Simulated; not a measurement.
# C₃H₁₀O₄Ti: single points with varied inputs, part 2 of 2

Gaussian basis; the settings change from run to run.

**6. B2GP-PLYP/pcseg-2**

This run has atoms shaken by 0.15 Å, the search for lower states set to off.

The input, in.yaml:

```yaml
crystal:
  periodic: [false, false, false]
  atoms:
    - {symbol: C, position_ang: [-0.850768, -1.653265, -1.060261]}
    - {symbol: C, position_ang: [-0.113327, -1.468586, 0.385899]}
    - {symbol: C, position_ang: [1.236895, -1.857646, 0.283581]}
    - {symbol: O, position_ang: [-0.410798, 0.134254, 0.652007]}
    - {symbol: Ti, position_ang: [-0.282624, 1.392781, 0.392879]}
    - {symbol: O, position_ang: [0.434118, 1.824381, -1.056611]}
    - {symbol: O, position_ang: [-2.005367, 2.755977, 0.285716]}
    - {symbol: O, position_ang: [0.492910, 2.638766, 1.481798]}
    - {symbol: H, position_ang: [-0.419792, -0.794719, -1.806628]}
    - {symbol: H, position_ang: [-1.985841, -1.256099, -0.818340]}
    - {symbol: H, position_ang: [-0.765619, -2.635865, -1.446985]}
    - {symbol: H, position_ang: [-0.474848, -1.821494, 1.213105]}
    - {symbol: H, position_ang: [1.861006, -0.877464, -0.503524]}
    - {symbol: H, position_ang: [1.413051, -2.706366, -0.016188]}
    - {symbol: H, position_ang: [1.692279, -1.490214, 1.351614]}
    - {symbol: H, position_ang: [1.548140, 2.208736, -1.502077]}
    - {symbol: H, position_ang: [-2.740966, 1.880258, 0.189802]}
    - {symbol: H, position_ang: [0.605615, 3.583850, 1.856509]}
basis:
  gaussian: {orbitals: pcseg-2}
hamiltonian: {xc: {name: B2GP-PLYP}}
scf: {lower_state_search: off}
```

Launch:

```
> dft run in.yaml --threads 4 --pin off --events-out ev --progress --plain --max-ram 66560MiB --backend cuda --devices 0, --max-vram 37GiB
```

Log, cut to the lines that bear on the results:

```text
Functional definition: B2GP-PLYP
  name "B2GP-PLYP"
  cite "Karton, Tarnopolsky, Lamère, Schatz & Martin, J. Phys. Chem. A 112, 12868 (2008) doi:10.1021/jp801805p"
  cite "Becke, Phys. Rev. A 38, 3098 (1988) doi:10.1103/PhysRevA.38.3098"
  cite "Lee, Yang & Parr, Phys. Rev. B 37, 785 (1988) doi:10.1103/PhysRevB.37.785"
[...]
2506 factors; integrals over basis functions are off by at most 1.1e-3 eV
[...]
mean field -34533.61821311 eV, -1269.0870616048 hartree, gradient 7.8e-6 eV, S^2 0.000000; 0 other end points of the search recorded, 0 dependent functions left out
12 core orbitals not correlated: weight in the atoms' cores, before any rotation towards them, 1.000 or more for the frozen orbitals, at most 0.000 for the correlated occupied ones
reference -34533.61838598 eV, -1269.0870679577 hartree; 29, 29 occupied and 365, 365 virtual orbitals, 2506 factors
second order -62.27359467 eV of doubles, -0.00000000 eV of singles
Total energy: -34556.03688006 eV, -1269.9109324193 hartree
Checks for a lower state left out: stability, starts, cluster_reference, orbital_swaps, neighbouring_geometries, increment
```

It took 4.5 s on 1 × H100 (card shared with other runs) with 4 threads of AMD EPYC 7R13, shared host; peak host memory 1.9 GiB.

**7. LC-wPBE/STO-3G**

This run has finite nuclei.

The input, in.yaml:

```yaml
crystal:
  periodic: [false, false, false]
  atoms:
    - {symbol: C, position_ang: [-0.883921, -1.567799, -0.969153]}
    - {symbol: C, position_ang: [-0.172315, -1.316901, 0.346263]}
    - {symbol: C, position_ang: [1.313584, -1.606235, 0.262974]}
    - {symbol: O, position_ang: [-0.374741, 0.013982, 0.759785]}
    - {symbol: Ti, position_ang: [-0.208565, 1.725273, 0.312884]}
    - {symbol: O, position_ang: [0.686048, 1.857822, -1.253773]}
    - {symbol: O, position_ang: [-1.833867, 2.485805, 0.111797]}
    - {symbol: O, position_ang: [0.726080, 2.567696, 1.612555]}
    - {symbol: H, position_ang: [-0.459835, -0.934605, -1.753279]}
    - {symbol: H, position_ang: [-1.948665, -1.343457, -0.879147]}
    - {symbol: H, position_ang: [-0.777255, -2.612111, -1.271949]}
    - {symbol: H, position_ang: [-0.616634, -1.954276, 1.122364]}
    - {symbol: H, position_ang: [1.772374, -0.986558, -0.512323]}
    - {symbol: H, position_ang: [1.488591, -2.655531, 0.014018]}
    - {symbol: H, position_ang: [1.799421, -1.389564, 1.215911]}
    - {symbol: H, position_ang: [1.589728, 2.137709, -1.403220]}
    - {symbol: H, position_ang: [-2.700818, 2.155646, 0.348684]}
    - {symbol: H, position_ang: [0.563092, 3.434301, 1.987207]}
basis:
  gaussian: {orbitals: STO-3G, nuclear_model: gaussian}
hamiltonian: {xc: {name: LC-wPBE}}
```

Launch:

```
> dft run in.yaml --threads 4 --pin off --events-out ev --progress --plain --max-ram 66560MiB --backend cpu
```

Log, cut to the lines that bear on the results:

```text
Functional definition: LC-wPBE
  name "LC-wPBE"
  cite "Vydrov & Scuseria, J. Chem. Phys. 125, 234109 (2006) doi:10.1063/1.2409292"
  cite "Heyd & Scuseria, J. Chem. Phys. 120, 7274 (2004) doi:10.1063/1.1668634"
  cite "Ernzerhof & Perdew, J. Chem. Phys. 109, 3313 (1998) doi:10.1063/1.476928"
  cite "Perdew, Burke & Ernzerhof, Phys. Rev. Lett. 77, 3865 (1996) doi:10.1103/PhysRevLett.77.3865"
  parent pbe
[...]
897 factors; integrals over basis functions are off by at most 1.9e-4 eV
341 factors; integrals over basis functions are off by at most 1.9e-6 eV
[...]
mean field -34183.90656931 eV, -1256.2353957382 hartree, gradient 2.4e-5 eV, S^2 0.000000; 0 other end points of the search recorded, 0 dependent functions left out
reference -34183.90656932 eV, -1256.2353957385 hartree; 41, 41 occupied and 22, 22 virtual orbitals, 897 factors
Total energy: -34183.90656932 eV, -1256.2353957385 hartree
```

Run time: 1.1 s. Hardware: 4 threads of AMD EPYC 7R13, shared host.

**8. PBE0-DH/pcseg-2**

This run has atoms shaken by 0.03 Å.

The input, in.yaml:

```yaml
crystal:
  periodic: [false, false, false]
  atoms:
    - {symbol: C, position_ang: [-0.892352, -1.586048, -0.941003]}
    - {symbol: C, position_ang: [-0.176638, -1.311501, 0.365165]}
    - {symbol: C, position_ang: [1.335888, -1.683785, 0.247928]}
    - {symbol: O, position_ang: [-0.375522, -0.006077, 0.751724]}
    - {symbol: Ti, position_ang: [-0.213505, 1.761669, 0.349010]}
    - {symbol: O, position_ang: [0.691062, 1.925005, -1.249888]}
    - {symbol: O, position_ang: [-1.828600, 2.465961, 0.158341]}
    - {symbol: O, position_ang: [0.755577, 2.553216, 1.590229]}
    - {symbol: H, position_ang: [-0.498920, -0.902639, -1.746062]}
    - {symbol: H, position_ang: [-2.015279, -1.376440, -0.894172]}
    - {symbol: H, position_ang: [-0.754457, -2.619586, -1.254452]}
    - {symbol: H, position_ang: [-0.584800, -1.972143, 1.123237]}
    - {symbol: H, position_ang: [1.778453, -0.962418, -0.506072]}
    - {symbol: H, position_ang: [1.478172, -2.658635, 0.014201]}
    - {symbol: H, position_ang: [1.762836, -1.409522, 1.222257]}
    - {symbol: H, position_ang: [1.593543, 2.133649, -1.387595]}
    - {symbol: H, position_ang: [-2.763324, 2.136929, 0.311528]}
    - {symbol: H, position_ang: [0.584768, 3.430656, 2.019633]}
basis:
  gaussian: {orbitals: pcseg-2}
hamiltonian: {xc: {name: PBE0-DH}}
```

Launch:

```
> dft run in.yaml --threads 4 --pin off --events-out ev --progress --plain --max-ram 66560MiB --backend cuda --devices 0, --max-vram 37GiB
```

Log, cut to the lines that bear on the results:

```text
Functional definition: PBE0-DH
  name "PBE0-DH"
  cite "Brémond & Adamo, J. Chem. Phys. 135, 024106 (2011) doi:10.1063/1.3604569"
  cite "Perdew, Burke & Ernzerhof, Phys. Rev. Lett. 77, 3865 (1996) doi:10.1103/PhysRevLett.77.3865"
[...]
2518 factors; integrals over basis functions are off by at most 1.1e-3 eV
[...]
mean field -34560.90509051 eV, -1270.0898358533 hartree, gradient 4.4e-6 eV, S^2 0.000000; 0 other end points of the search recorded, 0 dependent functions left out
12 core orbitals not correlated: weight in the atoms' cores, before any rotation towards them, 1.000 or more for the frozen orbitals, at most 0.000 for the correlated occupied ones
reference -34560.90512074 eV, -1270.0898369644 hartree; 29, 29 occupied and 365, 365 virtual orbitals, 2518 factors
second order -65.04466101 eV of doubles, -0.00000000 eV of singles
Total energy: -34569.03570337 eV, -1270.3886303648 hartree
```

It took 6 s on 1 × H100 (card shared with other runs) with 4 threads of AMD EPYC 7R13, shared host; peak host memory 1.9 GiB.

**9. PBE/x2c-TZVPPall**

This run has charge -1, multiplicity 2, high accuracy.

The input, in.yaml:

```yaml
crystal:
  periodic: [false, false, false]
  atoms:
    - {symbol: C, position_ang: [-0.883921, -1.567799, -0.969153]}
    - {symbol: C, position_ang: [-0.172315, -1.316901, 0.346263]}
    - {symbol: C, position_ang: [1.313584, -1.606235, 0.262974]}
    - {symbol: O, position_ang: [-0.374741, 0.013982, 0.759785]}
    - {symbol: Ti, position_ang: [-0.208565, 1.725273, 0.312884]}
    - {symbol: O, position_ang: [0.686048, 1.857822, -1.253773]}
    - {symbol: O, position_ang: [-1.833867, 2.485805, 0.111797]}
    - {symbol: O, position_ang: [0.726080, 2.567696, 1.612555]}
    - {symbol: H, position_ang: [-0.459835, -0.934605, -1.753279]}
    - {symbol: H, position_ang: [-1.948665, -1.343457, -0.879147]}
    - {symbol: H, position_ang: [-0.777255, -2.612111, -1.271949]}
    - {symbol: H, position_ang: [-0.616634, -1.954276, 1.122364]}
    - {symbol: H, position_ang: [1.772374, -0.986558, -0.512323]}
    - {symbol: H, position_ang: [1.488591, -2.655531, 0.014018]}
    - {symbol: H, position_ang: [1.799421, -1.389564, 1.215911]}
    - {symbol: H, position_ang: [1.589728, 2.137709, -1.403220]}
    - {symbol: H, position_ang: [-2.700818, 2.155646, 0.348684]}
    - {symbol: H, position_ang: [0.563092, 3.434301, 1.987207]}
basis:
  gaussian: {orbitals: x2c-TZVPPall}
total_charge: -1
magnetization: {spin_polarized: true, initial_magnetization: 1}
hamiltonian: {xc: {name: PBE}}
accuracy: high
```

The command is unchanged.

Log:

```text
Functional definition: PBE
  name "PBE"
  cite "Perdew, Burke & Ernzerhof, Phys. Rev. Lett. 77, 3865 (1996) doi:10.1103/PhysRevLett.77.3865"
  parent pbe
  parameter kappa = 0.804
  parameter beta = 0.06672455060314922
  exchange = pbe_x(kappa = kappa, mu = beta*pi^2/3)
  correlation = pbe_c(beta = beta)
7663 factors; integrals over basis functions are off by at most 1.8e-7 eV
mean field evaluation 1: about -34671.6056 eV, gradient 7.9e1 eV
mean field evaluation 2: about -34530.5259 eV, gradient 1.9e2 eV
mean field evaluation 4: about -34688.1479 eV, gradient 3.9e1 eV
mean field evaluation 8: about -34695.4287 eV, gradient 1.7e0 eV
mean field evaluation 16: about -34695.4347 eV, gradient 3.2e-2 eV
mean field evaluation 32: about -34695.4347 eV, gradient 1.3e-6 eV
mean field evaluation 64: about -34694.6789 eV, gradient 3.5e0 eV
mean field -34695.43474497 eV, -1275.0337094673 hartree, gradient 2.3e-8 eV, S^2 0.751266; 8 other end points of the search recorded, 0 dependent functions left out
reference -34695.43475137 eV, -1275.0337097025 hartree; 42, 41 occupied and 379, 380 virtual orbitals, 7663 factors
Total energy: -34695.43475137 eV, -1275.0337097025 hartree
Relativity: scalar
```

Run time: 19 s. Hardware: 1 × H100 (card shared with other runs) with 4 threads of AMD EPYC 7R13, shared host; peak host memory 1.9 GiB.

⟨S²⟩ 0.751.

**10. All runs side by side**

| level | charge | multiplicity | geometry | functions | energy (eV) | time |
| --- | --- | --- | --- | --- | --- | --- |
| CCSD(T)/def2-TZVP | 0 | 1 | shaken | 322 | -34532.521 | 10 s |
| r2SCAN50/def2-TZVPD | 0 | 1 | relaxed | 409 | -34577.002 | 5.5 s |
| PBE0/def2-TZVP | 0 | 1 | relaxed | 322 | -34570.271 | 6.5 s |
| CCSD(T)/cc-pVTZ-DK | 0 | 3 | relaxed | 418 | -34670.426 | 8.3 min |
| B2GP-PLYP/pcseg-2 | 0 | 1 | shaken | 406 | -34556.037 | 4.5 s |
| LC-wPBE/STO-3G | 0 | 1 | relaxed | 63 | -34183.907 | 1.1 s |
| PBE0-DH/pcseg-2 | 0 | 1 | shaken | 406 | -34569.036 | 6 s |
| PBE/x2c-TZVPPall | -1 | 2 | relaxed | 421 | -34695.435 | 19 s |

**11. What came out**

This closing draws on all 2 parts.

| quantity | value |
| --- | --- |
| runs | 8 |
| quickest | LC-wPBE/STO-3G, 1.1 s |
| slowest | CCSD(T)/cc-pVTZ-DK, 8.3 min |
| spread of total energies, same state and geometry | 393.1 eV |

What this shows: Run time spans a factor of 432, from LC-wPBE/STO-3G to CCSD(T)/cc-pVTZ-DK. The jobs differ in tasks and options as well as level. The totals spread over 393 eV; they can't be compared across methods or bases. At the PBE0-D4/def2-TZVP geometry and in the same state, runs without warnings or point charges leave forces up to 0.03 eV/Å (PBE0/def2-TZVP).
